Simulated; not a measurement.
MgZr under changes of volume

One of the cells (21.930 Å³/atom); the others are scaled copies at fixed shape and fractional positions:

```
CELL_PARAMETERS angstrom
3.52662 0.00000 0.00000
0.00000 3.52662 0.00000
0.00000 0.00000 3.52662
ATOMIC_POSITIONS crystal
Zr 0.50000 0.50000 0.50000
Mg 0.00000 0.00000 0.00000
```

The cell comes from a database or a generator and needn't be the stable form of this composition.

| Item | Value |
| --- | --- |
| Program | unnamed code |
| Functional | PBE |
| Potentials or basis | all-electron LAPW, scalar-relativistic |
| Cutoff | 174 eV (chosen from the basis error) |
| Basis error allowed | 0.0005 eV/atom |
| k mesh | 8 × 8 × 8 |
| Occupations | fermi-dirac, width 0.05 eV |
| Spin | no spin polarisation |

```tsv
volume (Å³/atom)	energy over the lowest point (meV/atom)	pressure (GPa)
20.615	16.35	4.5
21.053	6.43	2.8
21.492	1.12	1.2
21.930	0.00	-0.3
22.369	2.70	-1.6
22.808	8.88	-2.8
23.246	?	?
```

What does the run at 23.246 Å³/atom give?

Energy over the lowest point 18.22 meV/atom; pressure -3.9 GPa.

Worked out: A Birch-Murnaghan fit of order 3 (a polynomial in V^(-2/3)) to the other rows has its minimum at 21.83 Å³/atom with B0 = V·E''(V) = 71 GPa and B' = 3.7. It gives 18.20 meV/atom at 23.246 Å³/atom, against the run's 18.22, and -dE/dV = -3.9 GPa, against -3.9.

Energies are extrapolated to zero smearing.

Timing: 6 timed runs behind this (PBE single point; inputs of 2 atoms) needed 5 to 5.4 s of wall time each (median 5.1 s), on one thread of Arm Neoverse V2. Launch command: `dft run input.yaml --threads 1 --pin off --max-ram 3072MiB --backend cpu --events-out ev --progress --plain --runs-dir out`. The hosts were shared, so the times are rough. The program was a development build.
